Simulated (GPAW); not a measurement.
Set up this calculation in GPAW 26.7.0, as an ASE script.

```yaml
Task: relaxation of the atoms
Functional: revPBE
Dispersion: D3(BJ)+ATM
Potentials_or_basis: the program's PAW data sets (release 1.2.1) made for this functional
Cutoff: 450 eV
Basis: pw
k_mesh: 9 × 9 × 1
Occupations: fermi-dirac, width 0.05 eV
Spin: no spin polarisation
Maxiter: 150
Dipole_layer: yes
Optimizer: GPMin
Fmax: 0.02 eV/Å
Max_steps: 40
```

The structure of Tl lies in POSCAR:

```
Tl
1.0
    3.4559983565      0.0000000000      0.0000000000
   -1.7279991782      2.9929823722      0.0000000000
    0.0000000000      0.0000000000     20.5250000000
Tl
3
Direct
    0.3333333333      0.6666666666      0.3654080390
    0.6666666667      0.3333333334      0.5000000000
    0.3333333333      0.6666666666      0.6345919610
```

The cell isn't the ideal one: the (0 0 1) slab of Tl, cut from the database cell, not relaxed.

One way to write it, as run:

run.py

```python
import numpy as np
from ase.calculators.mixing import SumCalculator
from ase.constraints import FixAtoms
from ase.io import read, write
from ase.optimize import GPMin
from ase.units import Bohr
from dftd3.ase import DFTD3
from gpaw import GPAW, PW
from gpaw.elf import elf_from_dft_calculation

atoms = read('POSCAR')
atoms.pbc = (True, True, False)
atoms.set_constraint(FixAtoms([0]))

calc = GPAW(mode=PW(450),
            xc='revPBE',
            kpts={'size': (9, 9, 1), 'gamma': True},
            occupations={'name': 'fermi-dirac', 'width': 0.05},
            nbands=32,
            convergence={'density': 1e-05, 'energy': 1e-05},
            maxiter=150,
            poissonsolver={'dipolelayer': 'xy'},
            symmetry={'extra_ids': [1, 0, 0]},
            txt='gpaw.txt')
atoms.calc = SumCalculator([calc, DFTD3(damping='d3bj', params_tweaks=dict(method='revpbe', atm=True))])
opt = GPMin(atoms, trajectory='relax.traj', logfile='-')
done = opt.run(fmax=0.02, steps=40)
calc.write('gs.gpw')
write('result.traj', atoms)
print('Converged:', done)
print('Cell:', atoms.cell.cellpar().round(4))
print('Volume:', round(atoms.get_volume(), 4))
print(atoms.get_scaled_positions().round(5))

# fields on the real-space grid
write('density.cube', atoms, data=calc.get_pseudo_density() * Bohr**3)
write('potential.cube', atoms, data=calc.get_electrostatic_potential())
write('elf.cube', atoms, data=elf_from_dft_calculation(calc).data)

v = calc.get_electrostatic_potential().mean(axis=(0, 1))
z = np.arange(len(v)) * atoms.cell[2, 2] / len(v)
ef = calc.get_fermi_level()
np.savetxt('planar.dat', np.c_[z, v], fmt='%.4f')
below, above = np.interp([1.5, atoms.cell[2, 2] - 1.5], z, v) - ef
print(f'Work functions: bottom {below:.4f} eV, top {above:.4f} eV')
print('Dipole moment:', *calc.get_dipole_moment().round(5), 'e A')
```

Potentials or basis: the program's PAW data sets (release 1.2.1) made for this functional, pw.

Run with:

```console
$ OMP_NUM_THREADS=1 python run.py
```

Results of the run:

```json
{
  "Energy gained by relaxing": "3.3 meV/atom",
  "Ionic steps": "2",
  "Band gap on the k mesh": "none (metal or under the smearing width)",
  "Dispersion energy per atom": "-0.399 eV",
  "Dipole across the slab": "0.00 e·Å",
  "Work function of the upper face": "3.48 eV",
  "Work function of the lower face": "3.48 eV"
}
```

Caveat: the cutoff is short for stress and forces, so pressures can be off by a GPa or more; the real-space grid changes only in steps as the cell moves.

Run time: 2.7 min on 1 thread of Arm Neoverse V2, on a shared host, peak memory 0.22 GiB.
